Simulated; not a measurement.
# AlPt2: a trial structure relaxed, part 2 of 4

Where does this trial cell of AlPt2 go when cell and atoms are let free?

DFT PBE, scalar-relativistic, plane waves, PAW. Earlier steps stand in the parts before.

**3. A loose first relaxation**

input.yaml, as its differences from that of step 2:

```diff
@@ -31 +31,6 @@
   eigenvalues: true
+relax:
+  adjacent_minimum: "off"
+  f_tol: 0.04
+  max_steps: 70
+  cell: { stress_tol: 0.4 }
```

Run with:

```
$ dft run input.yaml --threads 1 --pin off --max-ram 2560MiB --backend cpu --events-out ev --progress --plain --runs-dir out
```

Output:

```text
Warning: RAYON_NUM_THREADS=1 ignored (pool sized by the plan → 1); use --threads N
Engine: dft, aarch64-unknown-linux-gnu
Pseudopotentials: kind: paw
Pseudopotential: Al, paw, valence charge 3, recommended cutoff 420 eV (normal), Al.paw
Pseudopotential: Pt, paw, valence charge 18, recommended cutoff 420 eV (normal), Pt.paw
Functional definition: PBE
  parameter kappa = 0.804
  parameter beta = 0.06672455060314922
  exchange = pbe_x(kappa = kappa, mu = beta*pi^2/3)
  correlation = pbe_c(beta = beta)
Crystal: 12 atoms, lattice volume = 175.279 Å³
Basis set: ecut = 420 eV, 3429 PW (Γ), exchange–correlation on 80×60×108 points (8 copies of the dense FFT grid, shifted against one another)
Bands: 94, of which v1, the nominal top of the filled ones, is band 78 counted from 1 (77 counted from 0)
Symmetry: 8 space group operations
Space group: Pnma (ITA 62), of the structure as read, at distance tolerance 5.6e-5 Å
k-points: 18 of 32
Non-local potential: Al, projectors of the file, l = 0: 2, l = 1: 2, l = 2: 1
Non-local potential: Pt, projectors of the file, l = 0: 3, l = 1: 2, l = 2: 2, l = 3: 1
PAW form: soft (Blöchl's): semilocal exchange-correlation on the pseudo side does not see the compensation charge
PAW one-centre angular grid: Al, 110 points (default); XC on 64 Gauss nodes
PAW one-centre angular grid: Pt, 590 points (default); XC on 64 Gauss nodes
Initial density: superposition of atomic densities (neutral atoms: chi_scale 0, normalization atom), corrected by the library's trained network
Initial wavefunctions: pseudopotential atomic-orbital guess
Functional: x = pbe(κ = 0.804, μ = 0.2195149727645171), c = pbe(β = 0.06672455060314922)
SCF iter   1: F=—  HF=-102344.284178 eV  |F-HF|=—  |Δ(HF+E_count)|=         —  Δρ=4.19e-3  dr2=8.01e-3  ethr=1.77e-3  ⟨swp⟩=5.2  Hψ=6035  notcnv=0  defer=42
preconditioner: auto → Resta (q_TF=auto, 2.676 Å⁻¹)  ε∞=11.9  [insulator: Δε(μ)=0.186 eV  Ē_g=8.163 eV  σ=0.100 eV  W_gap=0.76  n_scr=56 (ndim 8)  ℏωp=26.9 eV  f_vac=0.000  D(μ)=3.18/eV (n_scr^D=16)  ε∞_Penn≈11.9]
SCF iter   2: F=—  HF=-102344.289539 eV  |F-HF|=—  |Δ(HF+E_count)|=   5.36e-3  Δρ=2.40e-3  dr2=2.84e-3  ethr=5.14e-6  ⟨swp⟩=1.8  Hψ=2150  notcnv=0  defer=47
SCF iter   3: F=—  HF=-102344.291386 eV  |F-HF|=—  |Δ(HF+E_count)|=   1.85e-3  Δρ=2.19e-4  dr2=4.82e-5  ethr=1.82e-6  ⟨swp⟩=2.7  Hψ=2312  notcnv=0  defer=47
SCF iter   4: F=—  HF=-102344.291357 eV  |F-HF|=—  |Δ(HF+E_count)|=   2.86e-5  Δρ=7.79e-5  dr2=5.93e-6  ethr=3.09e-8  ⟨swp⟩=2.3  Hψ=2326  notcnv=0  defer=47
SCF iter   5: F=—  HF=-102344.291357 eV  |F-HF|=—  |Δ(HF+E_count)|=   4.72e-7  Δρ=1.20e-5  dr2=2.36e-7  ethr=3.80e-9  ⟨swp⟩=2.5  Hψ=2336  notcnv=0  defer=47
SCF iter   6: F=-102344.291357 eV  HF=-102344.291357 eV  |F-HF|=3.64e-9  |Δ(HF+E_count)|=   4.68e-8  Δρ=2.39e-6  dr2=7.70e-9  ethr=6.41e-11  ⟨swp⟩=8.5  Hψ=6624  notcnv=0
SCF 1 converged in 6 iterations: F = -102344.291357 eV  dr2 = 7.70e-9
relax step   1: F+E_penalty+E_count = -102344.29135693 eV  Δ(F+E_penalty+E_count) = +0.000e0 eV  max|allowed force component| = 1.135e-1 eV/Å  Δτ_max = 0.0000 Å  P = +4.905 GPa  Ω = 175.279 Å³  (6 SCF iters, dr2 threshold 1.00e-7 eV, accepted)
Crystal: 12 atoms, lattice volume = 183.491 Å³
Basis set: ecut = 420 eV, 3597 PW (Γ), exchange–correlation on 80×60×108 points (8 copies of the dense FFT grid, shifted against one another)
Initial density: handed on by an earlier stage of this run
Initial wavefunctions: those handed on with the density
iter 1 solved again at ethr=5.71e-5 eV; its pass at ethr=3.10e-3 eV (dr2=8.91e-2 eV) is discarded
SCF iter   1: F=—  HF=-102344.311855 eV  |F-HF|=—  |Δ(HF+E_count)|=         —  Δρ=6.60e-3  dr2=9.25e-2  ethr=5.71e-5  ⟨swp⟩=1.4  Hψ=6938  notcnv=0
preconditioner: auto → Resta (q_TF=auto, 2.655 Å⁻¹)  ε∞=12.4  [insulator: Δε(μ)=0.160 eV  Ē_g=7.804 eV  σ=0.100 eV  W_gap=0.69  n_scr=56 (ndim 8)  ℏωp=26.3 eV  f_vac=0.000  D(μ)=3.26/eV (n_scr^D=16)  ε∞_Penn≈12.4]
SCF iter   2: F=—  HF=-102344.294562 eV  |F-HF|=—  |Δ(HF+E_count)|=   1.73e-2  Δρ=3.54e-3  dr2=2.56e-2  ethr=5.71e-5  ⟨swp⟩=1.0  Hψ=1692  notcnv=0
SCF iter   3: F=—  HF=-102344.288822 eV  |F-HF|=—  |Δ(HF+E_count)|=   5.74e-3  Δρ=4.53e-4  dr2=3.04e-4  ethr=1.64e-5  ⟨swp⟩=2.1  Hψ=2459  notcnv=0
SCF iter   4: F=—  HF=-102344.288715 eV  |F-HF|=—  |Δ(HF+E_count)|=   1.06e-4  Δρ=1.04e-4  dr2=3.09e-5  ethr=1.95e-7  ⟨swp⟩=2.5  Hψ=2912  notcnv=0
SCF iter   5: F=—  HF=-102344.288709 eV  |F-HF|=—  |Δ(HF+E_count)|=   6.37e-6  Δρ=3.05e-5  dr2=1.69e-6  ethr=1.98e-8  ⟨swp⟩=2.1  Hψ=2500  notcnv=0
SCF iter   6: F=-102344.288708 eV  HF=-102344.288709 eV  |F-HF|=1.65e-8  |Δ(HF+E_count)|=   4.45e-7  Δρ=4.98e-6  dr2=3.93e-8  ethr=7.69e-10  ⟨swp⟩=5.5  Hψ=5941  notcnv=0
SCF 2 converged in 6 iterations: F = -102344.288708 eV  dr2 = 3.93e-8
relax step   2: F+E_penalty+E_count = -102344.28870849 eV  Δ(F+E_penalty+E_count) = +2.648e-3 eV  max|allowed force component| = 1.331e-1 eV/Å  Δτ_max = 0.0423 Å  P = -4.414 GPa  Ω = 183.491 Å³  energy of the carried Pulay correction = -3.551e-3 eV  (6 SCF iters, dr2 threshold 1.20e-6 eV, accepted)
Crystal: 12 atoms, lattice volume = 179.462 Å³
Basis set: ecut = 420 eV, 3521 PW (Γ), exchange–correlation on 80×60×108 points (8 copies of the dense FFT grid, shifted against one another)
iter 1 solved again at ethr=1.28e-5 eV; its pass at ethr=3.10e-3 eV (dr2=1.99e-2 eV) is discarded
SCF iter   1: F=—  HF=-102344.361199 eV  |F-HF|=—  |Δ(HF+E_count)|=         —  Δρ=3.06e-3  dr2=1.85e-2  ethr=1.28e-5  ⟨swp⟩=1.9  Hψ=6814  notcnv=0
preconditioner: auto → Resta (q_TF=auto, 2.665 Å⁻¹)  ε∞=12.2  [insulator: Δε(μ)=0.197 eV  Ē_g=7.952 eV  σ=0.100 eV  W_gap=0.79  n_scr=56 (ndim 8)  ℏωp=26.6 eV  f_vac=0.000  D(μ)=3.20/eV (n_scr^D=16)  ε∞_Penn≈12.2]
SCF iter   2: F=—  HF=-102344.357614 eV  |F-HF|=—  |Δ(HF+E_count)|=   3.59e-3  Δρ=1.62e-3  dr2=4.89e-3  ethr=1.19e-5  ⟨swp⟩=1.0  Hψ=1692  notcnv=0
SCF iter   3: F=—  HF=-102344.356499 eV  |F-HF|=—  |Δ(HF+E_count)|=   1.11e-3  Δρ=2.07e-4  dr2=5.67e-5  ethr=3.13e-6  ⟨swp⟩=2.2  Hψ=2440  notcnv=0
SCF iter   4: F=—  HF=-102344.356469 eV  |F-HF|=—  |Δ(HF+E_count)|=   3.09e-5  Δρ=4.36e-5  dr2=4.92e-6  ethr=3.64e-8  ⟨swp⟩=2.6  Hψ=2964  notcnv=0
iter 5 did not close the SCF: its close was put off for the readings that it lacked (scf_convergence_deferred on its scf_iter line)
SCF iter   5: F=-102344.356467 eV  HF=-102344.356468 eV  |F-HF|=1.28e-7  |Δ(HF+E_count)|=   9.33e-7  Δρ=1.17e-5  dr2=2.32e-7  ethr=3.15e-9  ⟨swp⟩=2.1  Hψ=2486  notcnv=0
SCF iter   6: F=-102344.356468 eV  HF=-102344.356468 eV  |F-HF|=2.50e-9  |Δ(HF+E_count)|=   5.91e-8  Δρ=1.96e-6  dr2=6.03e-9  ethr=1.49e-10  ⟨swp⟩=2.5  Hψ=4982  notcnv=0
SCF 3 converged in 6 iterations: F = -102344.356468 eV  dr2 = 6.03e-9
relax step   3: F+E_penalty+E_count = -102344.35646751 eV  Δ(F+E_penalty+E_count) = -6.776e-2 eV  max|allowed force component| = 5.458e-2 eV/Å  Δτ_max = 0.0221 Å  P = -0.244 GPa  Ω = 179.462 Å³  energy of the carried Pulay correction = -1.829e-3 eV  (6 SCF iters, dr2 threshold 1.20e-6 eV, accepted)
Crystal: 12 atoms, lattice volume = 179.226 Å³
Basis set: ecut = 420 eV, 3513 PW (Γ), exchange–correlation on 80×60×108 points (8 copies of the dense FFT grid, shifted against one another)
iter 1 solved again at ethr=1.65e-6 eV; its pass at ethr=3.10e-3 eV (dr2=2.57e-3 eV) is discarded
SCF iter   1: F=—  HF=-102344.359564 eV  |F-HF|=—  |Δ(HF+E_count)|=         —  Δρ=1.62e-3  dr2=2.62e-3  ethr=1.65e-6  ⟨swp⟩=2.2  Hψ=6193  notcnv=0
preconditioner: auto → Resta (q_TF=auto, 2.666 Å⁻¹)  ε∞=12.1  [insulator: Δε(μ)=0.195 eV  Ē_g=7.972 eV  σ=0.100 eV  W_gap=0.75  n_scr=56 (ndim 8)  ℏωp=26.6 eV  f_vac=0.000  D(μ)=3.14/eV (n_scr^D=16)  ε∞_Penn≈12.1]
SCF iter   2: F=—  HF=-102344.359262 eV  |F-HF|=—  |Δ(HF+E_count)|=   3.02e-4  Δρ=9.04e-4  dr2=8.23e-4  ethr=1.65e-6  ⟨swp⟩=1.0  Hψ=1692  notcnv=0
SCF iter   3: F=—  HF=-102344.359136 eV  |F-HF|=—  |Δ(HF+E_count)|=   1.27e-4  Δρ=9.44e-5  dr2=1.76e-5  ethr=5.27e-7  ⟨swp⟩=2.3  Hψ=2407  notcnv=0
SCF iter   4: F=—  HF=-102344.359093 eV  |F-HF|=—  |Δ(HF+E_count)|=   4.29e-5  Δρ=2.21e-5  dr2=6.20e-7  ethr=1.13e-8  ⟨swp⟩=2.0  Hψ=2507  notcnv=0
iter 5 did not close the SCF: its close was put off for the readings that it lacked (scf_convergence_deferred on its scf_iter line)
SCF iter   5: F=-102344.359092 eV  HF=-102344.359092 eV  |F-HF|=8.99e-9  |Δ(HF+E_count)|=   1.32e-7  Δρ=3.69e-6  dr2=2.13e-8  ethr=3.97e-10  ⟨swp⟩=2.1  Hψ=2513  notcnv=0
SCF iter   6: F=-102344.359092 eV  HF=-102344.359092 eV  |F-HF|=4.95e-10  |Δ(HF+E_count)|=   3.03e-9  Δρ=8.19e-7  dr2=1.07e-9  ethr=1.36e-11  ⟨swp⟩=2.5  Hψ=4575  notcnv=0
SCF 4 converged in 6 iterations: F = -102344.359092 eV  dr2 = 1.07e-9
relax step   4: F+E_penalty+E_count = -102344.35909244 eV  Δ(F+E_penalty+E_count) = -2.625e-3 eV  max|allowed force component| = 1.959e-2 eV/Å  Δτ_max = 0.0149 Å  P = -0.040 GPa  Ω = 179.226 Å³  energy of the carried Pulay correction = -1.727e-3 eV  (6 SCF iters, dr2 threshold 1.86e-7 eV, accepted)
Initial wavefunctions: pseudopotential atomic-orbital guess (no wavefunctions were taken with the density)
iter 1 solved again at ethr=5.81e-8 eV; its pass at ethr=3.10e-3 eV (dr2=9.07e-5 eV) is discarded
SCF iter   1: F=—  HF=-102344.360714 eV  |F-HF|=—  |Δ(HF+E_count)|=         —  Δρ=8.67e-5  dr2=9.99e-7  ethr=5.81e-8  ⟨swp⟩=3.0  Hψ=10144  notcnv=0
preconditioner: auto → Resta (q_TF=auto, 2.666 Å⁻¹)  ε∞=12.1  [insulator: Δε(μ)=0.195 eV  Ē_g=7.970 eV  σ=0.100 eV  W_gap=0.75  n_scr=56 (ndim 8)  ℏωp=26.6 eV  f_vac=0.000  D(μ)=3.13/eV (n_scr^D=16)  ε∞_Penn≈12.1]
SCF iter   2: F=—  HF=-102344.360722 eV  |F-HF|=—  |Δ(HF+E_count)|=   7.68e-6  Δρ=4.42e-5  dr2=2.39e-7  ethr=6.40e-10  ⟨swp⟩=2.0  Hψ=2515  notcnv=0
iter 3 did not close the SCF: its close was put off for the readings that it lacked (scf_convergence_deferred on its scf_iter line)
SCF iter   3: F=-102344.360728 eV  HF=-102344.360728 eV  |F-HF|=2.10e-8  |Δ(HF+E_count)|=   5.66e-6  Δρ=2.85e-6  dr2=1.32e-9  ethr=1.53e-10  ⟨swp⟩=3.0  Hψ=3099  notcnv=0
iter 4 did not close the SCF: its close was put off for the readings that it lacked (scf_convergence_deferred on its scf_iter line)
SCF iter   4: F=-102344.360728 eV  HF=-102344.360728 eV  |F-HF|=1.02e-10  |Δ(HF+E_count)|=   2.10e-8  Δρ=3.83e-7  dr2=9.88e-11  ethr=1.00e-12  ⟨swp⟩=2.0  Hψ=3099  notcnv=0
iter 5 did not close the SCF: its close was put off for the readings that it lacked (scf_convergence_deferred on its scf_iter line)
SCF iter   5: F=-102344.360728 eV  HF=-102344.360728 eV  |F-HF|=1.46e-11  |Δ(HF+E_count)|=  1.60e-10  Δρ=6.94e-8  dr2=7.97e-12  ethr=1.00e-12  ⟨swp⟩=1.0  Hψ=1692  notcnv=0
iter 6 did not close the SCF: its close was put off for the readings that it lacked (scf_convergence_deferred on its scf_iter line)
SCF iter   6: F=-102344.360728 eV  HF=-102344.360728 eV  |F-HF|=0.00e0  |Δ(HF+E_count)|=  1.46e-11  Δρ=1.16e-8  dr2=2.92e-13  ethr=1.00e-12  ⟨swp⟩=1.0  Hψ=1692  notcnv=0
SCF iter   7: F=-102344.360728 eV  HF=-102344.360728 eV  |F-HF|=1.46e-11  |Δ(HF+E_count)|=  1.46e-11  Δρ=2.37e-9  dr2=9.00e-15  ethr=1.00e-12  ⟨swp⟩=1.1  Hψ=3519  notcnv=0
SCF 5 converged in 7 iterations: F = -102344.360728 eV  dr2 = 9.00e-15
relax step   5: F+E_penalty+E_count = -102344.36072775 eV  Δ(F+E_penalty+E_count) = -1.635e-3 eV  max|allowed force component| = 1.960e-2 eV/Å  Δτ_max = 0.0000 Å  P = -0.041 GPa  Ω = 179.226 Å³  stress off target by 1.15e-1 GPa  SCF on the basis re-selected at this cell (its energy is not comparable with the rows above)  (7 SCF iters)
basis re-selected at this cell: Δ(F+E_penalty+E_count) = -1.635e-3 eV, ΔP = -0.001 GPa vs the last step (what re-selecting the basis moved, of the pressure what is left beyond the Pulay correction that the steps carried, after the strain that the cell walked since its last selection, with what the two solves' SCF thresholds leave and, on support functions, any second-order correction that the steps lacked; it is no measure of the basis error at this ecutwfc). This SCF's stress stands 1.15e-1 GPa from its target on what of the cell is left free (relax.cell.stress_tol is 4.00e-1 GPa) and its largest allowed force component is 1.96e-2 eV/Å (relax.f_tol is 4.00e-2 eV/Å): within both
SCF converged after 7 iterations
Free energy (F): -102344.360728 eV
Harris-Foulkes:  -102344.360728 eV  (|F-HF|=1.46e-11)
Internal energy: -102344.345060 eV  (E = F + TS)
E sigma→0 (E₀):  -102344.352894 eV
Entropy (-TS):   -0.015667 eV (-1.306 meV/atom)
Fermi energy:    18.575414 eV
--- Per-component energies (eV) ---
  E_band       = -1548.654797
  E_kinetic    = 5211.133793
  E_local      = -15486.310202  (includes V_loc(G=0)·N_el)
  E_nonlocal   = 1633.955485
  E_hartree    = 5983.439834
  E_xc         = -2262.128095
  E_vxc        = -2550.462133  (∫ρ·V_xc dr)
  E_paw        = -77501.800269  (= ΣΔE_a)
  E_vpaw       = -2323.852980  (= ΣTr[D̂ρ^β])
  E_aug_tail   = 0.001580  (compensation charges beyond the density's cutoff)
  E_ewald      = -19922.637185
  E_smearing   = -0.015667  (= −TS)
  E_closure    = 0.000000  (closes the sum)
  Σ components = -102344.360728   (vs F -102344.360728, Δ=0.00e0)
--- Forces (eV/Å), atoms counted from 1 ---
  atom   1  Al     0.00717457    -0.00000000     0.00384131
  atom   2  Al    -0.00717457     0.00000000    -0.00384131
  atom   3  Al     0.00717457    -0.00000000    -0.00384131
  atom   4  Al    -0.00717457     0.00000000     0.00384131
  atom   5  Pt     0.01579806     0.00000000     0.01959638
  atom   6  Pt    -0.01579806    -0.00000000    -0.01959638
  atom   7  Pt     0.01579806     0.00000000    -0.01959638
  atom   8  Pt    -0.01579806    -0.00000000     0.01959638
  atom   9  Pt     0.00829001     0.00000000     0.00927277
  atom  10  Pt    -0.00829001     0.00000000    -0.00927277
  atom  11  Pt     0.00829001    -0.00000000    -0.00927277
  atom  12  Pt    -0.00829001     0.00000000     0.00927277
  max |Σ_I F_I| component: 6.94e-18 eV/Å
--- Stress (GPa, compression-positive) ---
        0.058902       0.000000      -0.000000
        0.000000      -0.067765      -0.000000
       -0.000000      -0.000000      -0.115460
  P = ⅓ Tr σ = -0.0414 GPa (-0.414 kbar)
--- Band table (eV; the first three rows and the last of 18) ---
  k-point 0: bands = ["-79.7697", "-79.7649", "-79.7600", "-79.7563", "-79.7533", "-79.7533", "-79.7532", "-79.7521", "-34.1564", "-34.1396", "-34.1212", "-34.0890", "-34.0675", "-34.0532", "-34.0480", "-34.0404", "-34.0388", "-34.0304", "-34.0150", "-33.9976", "-33.9856", "-33.9794", "-33.9755", "-33.9722", "-33.9629", "-33.9505", "-33.9393", "-33.9348", "-33.9336", "-33.8940", "-33.8933", "-33.8899", "7.9205", "10.3919", "10.4071", "11.8396", "11.9679", "12.5367", "12.8303", "12.8428", "12.8436", "12.8854", "13.2878", "13.3671", "13.4174", "13.4405", "13.6627", "13.7890", "13.9408", "14.0255", "14.0388", "14.2383", "14.9187", "14.9681", "15.3660", "15.3765", "15.4815", "15.5660", "15.6240", "15.6291", "15.7681", "15.8981", "16.1529", "16.1912", "16.3024", "16.3818", "16.3934", "16.6385", "16.8086", "17.0870", "17.1219", "17.2370", "17.4677", "17.5139", "17.5988", "17.9784", "17.9875", "18.1103", "18.8878", "19.4759", "20.3370", "20.8253", "21.1083", "22.4838", "22.9785", "23.3213", "23.4084", "23.8678", "23.8846", "24.3113", "25.3276", "25.7617", "25.7823", "25.7835"]
  k-point 1: bands = ["-79.7679", "-79.7679", "-79.7574", "-79.7574", "-79.7538", "-79.7538", "-79.7523", "-79.7523", "-34.1484", "-34.1484", "-34.1087", "-34.1087", "-34.0621", "-34.0621", "-34.0349", "-34.0349", "-34.0342", "-34.0342", "-34.0008", "-34.0008", "-33.9988", "-33.9988", "-33.9757", "-33.9757", "-33.9466", "-33.9466", "-33.9430", "-33.9430", "-33.9062", "-33.9062", "-33.8945", "-33.8945", "8.6201", "8.6201", "11.6162", "11.6162", "12.4864", "12.4864", "13.0211", "13.0211", "13.0808", "13.0808", "13.0828", "13.0828", "13.4221", "13.4221", "13.4923", "13.4923", "13.9022", "13.9022", "14.2496", "14.2496", "14.7813", "14.7813", "14.9083", "14.9083", "15.5053", "15.5053", "15.6526", "15.6526", "16.0159", "16.0159", "16.4566", "16.4566", "16.4921", "16.4921", "16.6259", "16.6259", "16.7903", "16.7903", "17.0543", "17.0543", "17.6879", "17.6879", "17.8579", "17.8579", "18.2245", "18.2245", "18.9709", "18.9709", "20.3767", "20.3767", "21.1015", "21.1015", "23.2105", "23.2105", "23.8469", "23.8469", "25.2642", "25.2642", "25.2857", "25.2857", "25.5427", "25.5427"]
  k-point 2: bands = ["-79.7677", "-79.7639", "-79.7592", "-79.7565", "-79.7551", "-79.7546", "-79.7533", "-79.7526", "-34.1558", "-34.1536", "-34.1039", "-34.1015", "-34.0772", "-34.0720", "-34.0503", "-34.0460", "-34.0303", "-34.0279", "-34.0262", "-34.0083", "-33.9862", "-33.9837", "-33.9598", "-33.9596", "-33.9536", "-33.9496", "-33.9385", "-33.9184", "-33.9163", "-33.9013", "-33.8972", "-33.8958", "8.5895", "10.6736", "10.8362", "11.5451", "11.9748", "12.3729", "12.7309", "12.8724", "13.1200", "13.2570", "13.3480", "13.5061", "13.6474", "13.6637", "13.9219", "13.9284", "14.1457", "14.1758", "14.4321", "14.5261", "14.6046", "14.6505", "14.7978", "15.3905", "15.4039", "15.4321", "15.5398", "15.5581", "15.8624", "15.8677", "15.8808", "15.9511", "16.2159", "16.3354", "16.4326", "16.4788", "16.5182", "16.6320", "16.7509", "16.7923", "17.0266", "17.2709", "17.2911", "17.8466", "18.0169", "18.7184", "19.2595", "19.5881", "20.0471", "20.4135", "21.1032", "21.1267", "21.9031", "22.8899", "23.1042", "23.3907", "23.5862", "23.6648", "24.1094", "24.8797", "25.7186", "26.3411"]
  k-point 17: bands = ["-79.7593", "-79.7593", "-79.7593", "-79.7593", "-79.7564", "-79.7564", "-79.7564", "-79.7564", "-34.0988", "-34.0988", "-34.0988", "-34.0988", "-34.0739", "-34.0739", "-34.0739", "-34.0739", "-34.0330", "-34.0330", "-34.0330", "-34.0330", "-33.9722", "-33.9722", "-33.9722", "-33.9722", "-33.9469", "-33.9469", "-33.9469", "-33.9469", "-33.9055", "-33.9055", "-33.9055", "-33.9055", "11.4512", "11.4512", "11.4512", "11.4512", "11.8787", "11.8787", "11.8787", "11.8787", "13.4559", "13.4559", "13.4559", "13.4559", "13.9788", "13.9788", "13.9788", "13.9788", "14.3480", "14.3480", "14.3480", "14.3480", "14.5510", "14.5510", "14.5510", "14.5510", "15.1960", "15.1960", "15.1960", "15.1960", "15.8065", "15.8065", "15.8065", "15.8065", "16.1578", "16.1578", "16.1578", "16.1578", "16.5191", "16.5191", "16.5191", "16.5191", "16.9127", "16.9127", "16.9127", "16.9127", "18.4831", "18.4831", "18.4831", "18.4831", "20.7063", "20.7063", "20.7063", "20.7063", "22.2084", "22.2084", "22.2084", "22.2084", "25.8113", "25.8113", "25.8113", "25.8113", "26.5533", "26.5533"]
--- Relaxed structure (4 steps of the walk, 4 accepted, 1 SCFs on fresh bases) ---
  F+E_penalty+E_count = -102344.36072775 eV   max|allowed force component| = 1.960e-2 eV/Å   (the final SCF, on the basis selected at the relaxed cell)
  cell:  # Å, volume = 179.2262 Å³
    - [5.446814962570162, 0.0, 0.0]
    - [0.0, 4.11581129479001, 0.0]
    - [0.0, 0.0, 7.994723131583227]
  atoms:
    - { symbol: Al, position: [0.8075283236533722, 0.7499999999999999, 0.8955358742634687] }
    - { symbol: Al, position: [0.1924716763466278, 0.24999999999999997, 0.10446412573653112] }
    - { symbol: Al, position: [0.30752832365337224, 0.7499999999999999, 0.6044641257365312] }
    - { symbol: Al, position: [0.6924716763466279, 0.24999999999999997, 0.3955358742634689] }
    - { symbol: Pt, position: [0.4585735707676744, 0.7499999999999999, 0.2898516434608461] }
    - { symbol: Pt, position: [0.5414264292323256, 0.24999999999999997, 0.7101483565391538] }
    - { symbol: Pt, position: [0.9585735707676742, 0.7499999999999999, 0.21014835653915392] }
    - { symbol: Pt, position: [0.041426429232325646, 0.24999999999999997, 0.7898516434608462] }
    - { symbol: Pt, position: [0.3356285678126085, 0.7499999999999999, 0.9322541350154964] }
    - { symbol: Pt, position: [0.6643714321873915, 0.24999999999999997, 0.06774586498450345] }
    - { symbol: Pt, position: [0.8356285678126085, 0.7499999999999999, 0.5677458649845035] }
    - { symbol: Pt, position: [0.1643714321873915, 0.24999999999999997, 0.43225413501549653] }
```

Run time: 76 s. Hardware: 1 thread of Arm Neoverse V2, shared host; peak memory 0.56 GiB.

Step by step:

| step | E - E(step 1) (eV/cell) | largest force component (eV/Å) | pressure (GPa) | volume (Å³) |
| --- | --- | --- | --- | --- |
| 1 | 0.0000 | 0.1135 | 4.91 | 175.28 |
| 2 | 0.0026 | 0.1331 | -4.41 | 183.49 |
| 3 | -0.0651 | 0.0546 | -0.24 | 179.46 |
| 4 | -0.0677 | 0.0196 | -0.04 | 179.23 |
| 5 | -0.0694 | 0.0196 | -0.04 | 179.23 |

Step 1 is the start. Step 5 repeats the geometry before it on a plane-wave basis chosen anew for that cell, so its energy need not be comparable with the rows above. The walk judges its steps with a correction for the finite basis (Pulay term) that this column leaves out, so accepted steps can climb here and lower ones be refused.

|  | before | after | change |
| --- | --- | --- | --- |
| a (Å) | 5.413 | 5.447 | +0.6 % |
| b (Å) | 4.077 | 4.116 | +1.0 % |
| c (Å) | 7.944 | 7.995 | +0.6 % |
| volume (Å³/atom) | 14.61 | 14.94 | +2.3 % |
| shortest distance (Å) | 2.543 | 2.564 | +0.8 % |
| space group (0.01 Å) | Pnma | Pnma | same |

The run keeps the 8 symmetry operations of the start, so it could not have lowered the symmetry.

(Continued in part 3 of 4.)
